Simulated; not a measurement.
**PbO: stress in a strained cell**

Aim: deform PbO (zz strain of +1 %) and compute stress, forces and field gradients with LAPW, PAW and all-electron datasets made for the crystal.

Method: DFT LDA, scalar-relativistic.

**1. The system as given**

Symmetry: P4/nmm, No. 129, tetragonal system. The conventional cell has a = 3.974 Å, b = 3.974 Å, c = 5.022 Å, α = 90.00°, β = 90.00°, γ = 90.00°. Pb (site symmetry 4mm) has 4 O at 2.31 Å in its first shell of neighbours. O (site symmetry -4m2) is surrounded by 4 Pb at 2.31 Å.

Coordinates:

```
CELL_PARAMETERS angstrom
3.97440 0.00000 0.00000
0.00000 3.97440 0.00000
0.00000 0.00000 5.02200
ATOMIC_POSITIONS crystal
Pb 0.00000 0.50000 0.23510
Pb 0.50000 0.00000 0.76490
O 0.00000 0.00000 0.00000
O 0.50000 0.50000 0.00000
```

Atoms are numbered in the order of the input: Pb1, Pb2, O3, O4.

**2. After the deformation**

Space group P4/nmm before, P4/nmm after.

**3. LAPW, all electrons**

The input, input.yaml:

```yaml
crystal:
  lattice:
    - [3.9744, 0.0, 0.0]
    - [0.0, 3.9744, 0.0]
    - [0.0, 0.0, 5.07222]
  atoms:
    - { symbol: Pb, position: [0.0, 0.5, 0.2351] }
    - { symbol: Pb, position: [0.5, 0.0, 0.7649] }
    - { symbol: O, position: [0.0, 0.0, 0.0] }
    - { symbol: O, position: [0.5, 0.5, 0.0] }
kpoints:
  mp_grid: { grid: [7, 7, 6] }
  band_path:
    path:
      - [0.0, 0.0, 0.0]
      - [0.0, 0.5, 0.0]
      - [0.5, 0.5, 0.0]
      - [0.0, 0.0, 0.0]
      - [0.0, 0.0, 0.5]
      - [0.0, 0.5, 0.5]
      - [0.5, 0.5, 0.5]
      - [0.0, 0.0, 0.5]
      - [0.0, 0.5, 0.0]
    npoints: 5
scf:
  occupations: { method: fermi_dirac, width: 0.03 }
hamiltonian:
  xc: lda
  pseudopotentials: { kind: all_electron, lapw: { basis_error: 0.001 } }
output:
  forces: true
  stress: true
  eigenvalues: true
```

Run with:

```
dft run input.yaml --threads 1 --pin off --max-ram 4096MiB --backend cpu --events-out ev --progress --plain --runs-dir out
```

What it wrote:

```text
LAPW: plane waves up to 9.181 Å⁻¹, error target 1.0e-3 eV per atom; small_component_spin mean_spin; O in spheres of 1.021 Å, 8 of its electrons in bands, Dirac shells []; Pb in spheres of 1.296 Å, 46 of its electrons in bands, Dirac shells []
Engine: dft
Pseudopotentials: kind: all_electron
Pseudopotential: Pb, LAPW, valence charge 46, Koelling and Harmon's equation, gaussian nucleus
Pseudopotential: O, LAPW, valence charge 8, Koelling and Harmon's equation, gaussian nucleus
Functional definition: SPW92
  exchange = slater_x
  correlation = pw_c
Crystal: 4 atoms, lattice volume = 80.120 Å³
Basis set: ecut = 321.116497247494 eV, 1027 PW (Γ), exchange–correlation at level 2
Bands: 65, of which v1, the nominal top of the filled ones, is band 54 counted from 1 (53 counted from 0)
Symmetry: 16 space group operations
Space group: P4/nmm (ITA 129), of the structure as read, at distance tolerance 4.3e-5 Å
k-points: 40 of 294
Non-local potential: Pb, projectors of the file, none
Non-local potential: O, projectors of the file, none
Initial density: superposition of atomic densities (chi_scale 0.1, normalization cell, long waves kept (reshape's long-wave potential 0.20 eV rms))
Initial wavefunctions: plane waves of lowest kinetic energy (no species holds an atomic orbital)
Functional: x = slater, c = lda
iter 1 solved again at ethr=8.92e-3 eV; its pass at ethr=1.00e-1 eV (dr2=9.63e0 eV) is discarded
SCF iter   1: F=—  HF=-1139601.825906 eV  |F-HF|=—  |Δ(HF+E_count)|=         —  Δρ=8.34e-2  dr2=9.63e0  ethr=8.92e-3  ⟨swp⟩=2.0  Hψ=15372  notcnv=0
preconditioner: auto → Resta (q_TF=auto, 2.868 Å⁻¹)  ε∞=2.8  [insulator: Δε(μ)=3.257 eV  Ē_g=19.623 eV  σ=0.030 eV  W_gap=1.00  n_scr=28 (ndim 8)  ℏωp=26.2 eV  f_vac=0.264  D(μ)=0.00/eV (n_scr^D=0)  ε∞_Penn≈2.8]
SCF iter   2: F=—  HF=-1139598.771808 eV  |F-HF|=—  |Δ(HF+E_count)|=    3.05e0  Δρ=3.06e-2  dr2=1.03e0  ethr=8.92e-3  ⟨swp⟩=3.0  Hψ=7303  notcnv=0
SCF iter   3: F=—  HF=-1139597.529117 eV  |F-HF|=—  |Δ(HF+E_count)|=    1.24e0  Δρ=2.16e-2  dr2=6.46e-1  ethr=9.52e-4  ⟨swp⟩=3.0  Hψ=8433  notcnv=0
SCF iter   4: F=—  HF=-1139597.462042 eV  |F-HF|=—  |Δ(HF+E_count)|=         —  Δρ=1.36e-2  dr2=3.18e-1  ethr=5.98e-4  ⟨swp⟩=3.0  Hψ=8147  notcnv=0
the basis was enlarged: its passes take 414.6 KiB over the memory plan, 1 of 1 planned eigensolver slots
SCF iter   5: F=—  HF=-1139597.399112 eV  |F-HF|=—  |Δ(HF+E_count)|=   6.29e-2  Δρ=8.55e-3  dr2=1.17e-1  ethr=2.94e-4  ⟨swp⟩=2.0  Hψ=7340  notcnv=0
iter 6 solved again at ethr=2.59e-6 eV; its pass at ethr=1.08e-4 eV (dr2=2.80e-3 eV) is discarded
SCF iter   6: F=—  HF=-1139597.358213 eV  |F-HF|=—  |Δ(HF+E_count)|=   4.09e-2  Δρ=1.33e-3  dr2=2.79e-3  ethr=2.59e-6  ⟨swp⟩=2.0  Hψ=13096  notcnv=0
SCF iter   7: F=—  HF=-1139597.356859 eV  |F-HF|=—  |Δ(HF+E_count)|=   1.35e-3  Δρ=1.64e-4  dr2=3.46e-5  ethr=2.59e-6  ⟨swp⟩=2.4  Hψ=7461  notcnv=0
SCF iter   8: F=—  HF=-1139597.356859 eV  |F-HF|=—  |Δ(HF+E_count)|=   8.09e-7  Δρ=9.41e-5  dr2=1.29e-5  ethr=3.20e-8  ⟨swp⟩=3.0  Hψ=7547  notcnv=0
SCF iter   9: F=—  HF=-1139597.356858 eV  |F-HF|=—  |Δ(HF+E_count)|=   1.24e-6  Δρ=2.08e-5  dr2=7.16e-7  ethr=1.19e-8  ⟨swp⟩=2.0  Hψ=7440  notcnv=0
SCF iter  10: F=-1139597.356858 eV  HF=-1139597.356858 eV  |F-HF|=4.75e-8  |Δ(HF+E_count)|=   7.89e-8  Δρ=6.64e-6  dr2=7.62e-8  ethr=6.63e-10  ⟨swp⟩=2.7  Hψ=7479  notcnv=0
SCF 1 converged in 10 iterations: F = -1139597.356858 eV  dr2 = 7.62e-8
NSCF: frozen V_eff on 41 k-points
SCF converged after 10 iterations
Free energy (F): -1139597.356858 eV
Harris-Foulkes:  -1139597.356858 eV  (|F-HF|=4.75e-8)
Internal energy: -1139597.356858 eV  (E = F + TS)
E sigma→0 (E₀):  -1139597.356858 eV
Fermi energy:    12.324036 eV
--- Per-component energies (eV) ---
  E_band       = -14195.449483
  E_kinetic    = 1312917.253180
  E_xc         = -20987.787141
  E_electrostatic = -2431526.822897  (all electrons and nuclei)
  E_smearing   = -0.000000  (= −TS)
  E_closure    = 0.000000  (closes the sum)
  E_atoms      = -1139572.945837  (free atoms, spherical and without spin; not in F)
  Σ components = -1139597.356858   (vs F -1139597.356858, Δ=0.00e0)
  Basis errors (estimates in eV, not in F): energy 4.6e-4 per atom: plane waves 4.0e-4 (2.4e-4 summed), levels above the bands 8.0e-179, relativity 1.0e-8, radial functions 5.7e-5, core shells 5.4e-8; eigenvalues (radial functions only) 5.9e-6; not estimated: angular momenta, meshes, grids; target (lapw.basis_error) 1.0e-3; muffin-tin radii O 1.021 Å, Pb 1.296 Å
--- Forces (eV/Å), atoms counted from 1 ---
  atom   1  Pb    -0.00000000     0.00000000    -0.33787750
  atom   2  Pb     0.00000000     0.00000000     0.33787750
  atom   3  O      0.00000000     0.00000000     0.00000000
  atom   4  O      0.00000000     0.00000000    -0.00000000
  max |Σ_I F_I| component: 7.59e-19 eV/Å
--- Stress (GPa, compression-positive) ---
       -2.549857       0.000000      -0.000000
        0.000000      -2.549857      -0.000000
       -0.000000      -0.000000      -2.417286
  P = ⅓ Tr σ = -2.5057 GPa (-25.057 kbar)
--- Band table (eV; the first three rows and the last of 40) ---
  k-point 0: bands = ["-489.4862", "-489.4862", "-384.0768", "-384.0768", "-384.0694", "-384.0694", "-384.0648", "-384.0648", "-384.0648", "-384.0648", "-384.0628", "-384.0628", "-126.8844", "-126.8844", "-116.0058", "-116.0058", "-116.0058", "-116.0058", "-116.0015", "-116.0015", "-115.9962", "-115.9962", "-115.9954", "-115.9954", "-115.9954", "-115.9954", "-115.9950", "-115.9950", "-68.5958", "-68.5950", "-68.5915", "-68.5915", "-68.5910", "-68.5910", "-6.5359", "-6.0111", "-4.2988", "-4.2988", "-4.2302", "-4.2264", "-4.1324", "-4.0666", "-4.0666", "-4.0564", "-4.0338", "-2.5795", "4.2911", "4.9516", "7.3185", "7.3185", "9.9075", "9.9604", "9.9604", "11.5884", "13.8872", "16.8568", "17.2233", "17.2233", "18.0293", "18.0293", "19.0526", "19.6279", "21.4745", "25.3640", "26.5755"]
  k-point 1: bands = ["-489.4862", "-489.4862", "-384.0768", "-384.0768", "-384.0694", "-384.0694", "-384.0648", "-384.0648", "-384.0648", "-384.0648", "-384.0628", "-384.0628", "-126.8844", "-126.8844", "-116.0058", "-116.0058", "-116.0058", "-116.0058", "-116.0015", "-116.0015", "-115.9962", "-115.9962", "-115.9954", "-115.9954", "-115.9954", "-115.9954", "-115.9950", "-115.9950", "-68.5958", "-68.5950", "-68.5914", "-68.5914", "-68.5910", "-68.5910", "-6.5298", "-6.0072", "-4.2883", "-4.2883", "-4.2379", "-4.2161", "-4.1271", "-4.0792", "-4.0792", "-4.0600", "-4.0391", "-2.5763", "3.6881", "5.7255", "7.3549", "7.3549", "9.8984", "9.9542", "9.9542", "11.4342", "13.6779", "16.5161", "16.5161", "16.7656", "18.8453", "18.8453", "18.8894", "19.7823", "22.6770", "25.3875", "26.3957"]
  k-point 2: bands = ["-489.4862", "-489.4862", "-384.0768", "-384.0768", "-384.0694", "-384.0694", "-384.0648", "-384.0648", "-384.0648", "-384.0648", "-384.0628", "-384.0628", "-126.8844", "-126.8844", "-116.0058", "-116.0058", "-116.0058", "-116.0058", "-116.0015", "-116.0015", "-115.9962", "-115.9962", "-115.9954", "-115.9954", "-115.9954", "-115.9954", "-115.9950", "-115.9950", "-68.5957", "-68.5951", "-68.5914", "-68.5914", "-68.5911", "-68.5911", "-6.5175", "-5.9993", "-4.2624", "-4.2624", "-4.2534", "-4.1932", "-4.1140", "-4.1094", "-4.1094", "-4.0693", "-4.0525", "-2.5700", "3.1304", "6.7067", "7.4304", "7.4304", "9.8802", "9.9401", "9.9401", "10.9664", "13.4729", "15.8272", "15.8272", "16.1811", "19.5901", "19.7694", "19.7694", "20.1333", "24.4951", "25.2765", "25.4394"]
  k-point 39: bands = ["-489.4862", "-489.4862", "-384.0768", "-384.0768", "-384.0694", "-384.0694", "-384.0648", "-384.0648", "-384.0648", "-384.0648", "-384.0628", "-384.0628", "-126.8844", "-126.8844", "-116.0058", "-116.0058", "-116.0058", "-116.0058", "-116.0015", "-116.0015", "-115.9962", "-115.9962", "-115.9954", "-115.9954", "-115.9954", "-115.9954", "-115.9950", "-115.9950", "-68.5954", "-68.5954", "-68.5916", "-68.5916", "-68.5912", "-68.5912", "-6.1855", "-6.1619", "-4.1866", "-4.1627", "-4.1330", "-4.1191", "-4.1076", "-4.1048", "-4.0796", "-4.0783", "-3.1868", "-3.0897", "3.3790", "3.5339", "7.4225", "7.7785", "9.4248", "9.6405", "10.3701", "10.5656", "15.0447", "15.1510", "15.5845", "16.3964", "17.2316", "17.9098", "22.2647", "22.3458", "25.3115", "25.7277", "25.9191"]
```

Wall time 89 s (1 thread of Arm Neoverse V1, shared host); peak memory 0.59 GiB.

Result: pressure -2.51 GPa; gap 1.19 eV, indirect from Γ–X to M; largest force 0.338 eV/Å.

**4. Frozen-core PAW**

The input, input.yaml:

```yaml
crystal:
  lattice:
    - [3.9744, 0.0, 0.0]
    - [0.0, 3.9744, 0.0]
    - [0.0, 0.0, 5.07222]
  atoms:
    - { symbol: Pb, position: [0.0, 0.5, 0.2351] }
    - { symbol: Pb, position: [0.5, 0.0, 0.7649] }
    - { symbol: O, position: [0.0, 0.0, 0.0] }
    - { symbol: O, position: [0.5, 0.5, 0.0] }
kpoints:
  mp_grid: { grid: [7, 7, 6] }
scf:
  occupations: { method: fermi_dirac, width: 0.03 }
hamiltonian:
  xc: lda
  pseudopotentials: { kind: paw }
output:
  forces: true
  stress: true
  eigenvalues: true
  efg: { contact_densities: true }
```

Run with:

```
dft run input.yaml --threads 1 --pin off --max-ram 4096MiB --backend cpu --events-out ev --progress --plain --runs-dir out
```

What it wrote:

```text
Pb: output.efg is read without spin–orbit coupling, which moves field gradients at and beside such atoms by some per cent and up to a factor of two; PAW files take it under magnetization.noncollinear and magnetization.spin_orbit
[... 1 set-up line as earlier in the session ...]
Pseudopotentials: kind: paw
Pseudopotential: Pb, paw, valence charge 14, recommended cutoff 420 eV (normal)
Pseudopotential: O, paw, valence charge 6, recommended cutoff 420 eV (normal)
[... 3 set-up lines as earlier in the session ...]
Crystal: 4 atoms, lattice volume = 80.120 Å³
Basis set: ecut = 420 eV, 1577 PW (Γ)
Bands: 24, of which v1, the nominal top of the filled ones, is band 20 counted from 1 (19 counted from 0)
[... 2 set-up lines as earlier in the session ...]
k-points: 40 of 294
Non-local potential: Pb, projectors of the file, l = 0: 2, l = 1: 2, l = 2: 2, l = 3: 2
Non-local potential: O, projectors of the file, l = 0: 2, l = 1: 2, l = 2: 1
PAW form: soft (Blöchl's): semilocal exchange-correlation on the pseudo side does not see the compensation charge
PAW frozen core: Pb, regenerated for the run's functional, and the local potential with it (the file was generated under x = pbe(κ = 0.804, μ = 0.2195149727645171), c = pbe(β = 0.06672455060314922))
PAW frozen core: O, regenerated for the run's functional, and the local potential with it (the file was generated under x = pbe(κ = 0.804, μ = 0.2195149727645171), c = pbe(β = 0.06672455060314922))
PAW one-centre angular grid: Pb, 590 points (default); XC on 64 Gauss nodes
PAW one-centre angular grid: O, 110 points (default); XC on 64 Gauss nodes
Initial density: superposition of atomic densities (neutral atoms: chi_scale 0, normalization atom), corrected by the library's trained network
Initial wavefunctions: pseudopotential atomic-orbital guess
[... 1 set-up line as earlier in the session ...]
SCF iter   1: F=—  HF=-24314.585067 eV  |F-HF|=—  |Δ(HF+E_count)|=         —  Δρ=1.43e-2  dr2=1.68e-1  ethr=1.77e-3  ⟨swp⟩=6.2  Hψ=4419  notcnv=0
preconditioner: auto → Resta (q_TF=auto, 2.430 Å⁻¹)  ε∞=4.0  [insulator: Δε(μ)=1.314 eV  Ē_g=15.096 eV  σ=0.030 eV  W_gap=1.00  n_scr=18 (ndim 8)  ℏωp=26.2 eV  f_vac=0.040  D(μ)=0.00/eV (n_scr^D=0)  ε∞_Penn≈4.0]
SCF iter   2: F=—  HF=-24314.557644 eV  |F-HF|=—  |Δ(HF+E_count)|=   2.74e-2  Δρ=7.01e-3  dr2=2.98e-2  ethr=4.19e-4  ⟨swp⟩=2.4  Hψ=1690  notcnv=0
SCF iter   3: F=—  HF=-24314.551291 eV  |F-HF|=—  |Δ(HF+E_count)|=   6.35e-3  Δρ=1.79e-3  dr2=1.63e-3  ethr=7.44e-5  ⟨swp⟩=2.0  Hψ=1365  notcnv=0
SCF iter   4: F=—  HF=-24314.550707 eV  |F-HF|=—  |Δ(HF+E_count)|=   5.84e-4  Δρ=2.96e-4  dr2=7.02e-5  ethr=4.07e-6  ⟨swp⟩=2.1  Hψ=1458  notcnv=0
SCF iter   5: F=—  HF=-24314.550703 eV  |F-HF|=—  |Δ(HF+E_count)|=   3.34e-6  Δρ=4.73e-5  dr2=3.11e-6  ethr=1.75e-7  ⟨swp⟩=2.0  Hψ=1267  notcnv=0
SCF iter   6: F=—  HF=-24314.550703 eV  |F-HF|=—  |Δ(HF+E_count)|=   7.26e-8  Δρ=1.86e-5  dr2=5.22e-7  ethr=7.77e-9  ⟨swp⟩=1.9  Hψ=1107  notcnv=0
SCF iter   7: F=-24314.550703 eV  HF=-24314.550703 eV  |F-HF|=1.44e-9  |Δ(HF+E_count)|=   3.84e-8  Δρ=2.61e-6  dr2=5.35e-9  ethr=2.50e-10  ⟨swp⟩=6.6  Hψ=4611  notcnv=0
SCF 1 converged in 7 iterations: F = -24314.550703 eV  dr2 = 5.35e-9
SCF converged after 7 iterations
Free energy (F): -24314.550703 eV
Harris-Foulkes:  -24314.550703 eV  (|F-HF|=1.44e-9)
Internal energy: -24314.550703 eV  (E = F + TS)
E sigma→0 (E₀):  -24314.550703 eV
Fermi energy:    8.750136 eV
--- Per-component energies (eV) ---
  E_band       = -120.372872
  E_kinetic    = 926.131790
  E_local      = -3157.333409  (includes V_loc(G=0)·N_el)
  E_nonlocal   = 810.078251
  E_hartree    = 1250.975610
  E_xc         = -582.238097
  E_vxc        = -452.303291  (∫ρ·V_xc dr)
  E_paw        = -20500.808674  (= ΣΔE_a)
  E_vpaw       = -748.904292  (= ΣTr[D̂ρ^β])
  E_aug_tail   = 0.004895  (compensation charges beyond the density's cutoff)
  E_ewald      = -3061.399485
  E_core_change = 0.038416  (= ΣΔE_core)
  E_smearing   = -0.000000  (= −TS)
  E_closure    = -0.000000  (closes the sum)
  Σ components = -24314.550703   (vs F -24314.550703, Δ=0.00e0)
--- Forces (eV/Å), atoms counted from 1 ---
  atom   1  Pb     0.00000000     0.00000000    -0.34372687
  atom   2  Pb    -0.00000000     0.00000000     0.34372687
  atom   3  O      0.00000000     0.00000000     0.00000000
  atom   4  O     -0.00000000     0.00000000     0.00000000
  max |Σ_I F_I| component: 1.11e-16 eV/Å
--- Stress (GPa, compression-positive) ---
       -2.595877       0.000000      -0.000000
        0.000000      -2.595877      -0.000000
       -0.000000      -0.000000      -2.446943
  P = ⅓ Tr σ = -2.5462 GPa (-25.462 kbar)
--- PAW observables at the nuclei: V_zz in 10²¹ V/m², potentials from the cell's mean, atoms counted from 1 ---
  atom   1  Pb V_zz =   -22.030185   η = 0.0000   by run symmetry: allowed
            electrostatic potential = -17479.435011 V   contact ρ = 16469023.526945 e/Å³
  atom   2  Pb V_zz =   -22.030185   η = 0.0000   by run symmetry: allowed
            electrostatic potential = -17479.435011 V   contact ρ = 16469023.526945 e/Å³
  atom   3  O  V_zz =    -0.043165   η = 0.0000   by run symmetry: allowed
            electrostatic potential = -626.320642 V   contact ρ = 2127.525471 e/Å³
  atom   4  O  V_zz =    -0.043165   η = 0.0000   by run symmetry: allowed
            electrostatic potential = -626.320642 V   contact ρ = 2127.525471 e/Å³
--- Band table (eV; the first three rows and the last of 40) ---
  k-point 0: bands = ["-10.1087", "-9.5820", "-7.8686", "-7.8686", "-7.7987", "-7.7976", "-7.7021", "-7.6366", "-7.6366", "-7.6276", "-7.6038", "-6.1502", "0.7179", "1.3773", "3.7471", "3.7471", "6.3362", "6.3866", "6.3866", "8.0136", "10.3104", "13.2865", "13.6500", "13.6500"]
  k-point 1: bands = ["-10.1026", "-9.5781", "-7.8582", "-7.8582", "-7.8064", "-7.7873", "-7.6968", "-7.6492", "-7.6492", "-7.6312", "-7.6091", "-6.1470", "0.1150", "2.1508", "3.7835", "3.7835", "6.3265", "6.3807", "6.3807", "7.8599", "10.1018", "12.9447", "12.9447", "13.1948"]
  k-point 2: bands = ["-10.0903", "-9.5702", "-7.8322", "-7.8322", "-7.8218", "-7.7644", "-7.6836", "-7.6794", "-7.6794", "-7.6405", "-7.6224", "-6.1407", "-0.4425", "3.1311", "3.8592", "3.8592", "6.3084", "6.3667", "6.3667", "7.3930", "9.8977", "12.2564", "12.2564", "12.6090"]
  k-point 39: bands = ["-9.7572", "-9.7335", "-7.7565", "-7.7326", "-7.7024", "-7.6876", "-7.6765", "-7.6747", "-7.6509", "-7.6495", "-6.7580", "-6.6609", "-0.1937", "-0.0390", "3.8506", "4.2066", "5.8519", "6.0678", "6.7971", "6.9928", "11.4706", "11.5767", "12.0108", "12.8239"]
```

Wall time 6.2 s (1 thread of Arm Neoverse V1, shared host); peak memory 0.4 GiB.

This run gives: pressure -2.55 GPa; gap on the k mesh 1.46 eV; largest force 0.344 eV/Å; Vzz Pb1 -22.03 (η = 0.00), O3 -0.04 (η = 0.00) (10²¹ V/m²).

(Part 1 of 2 ends here.)
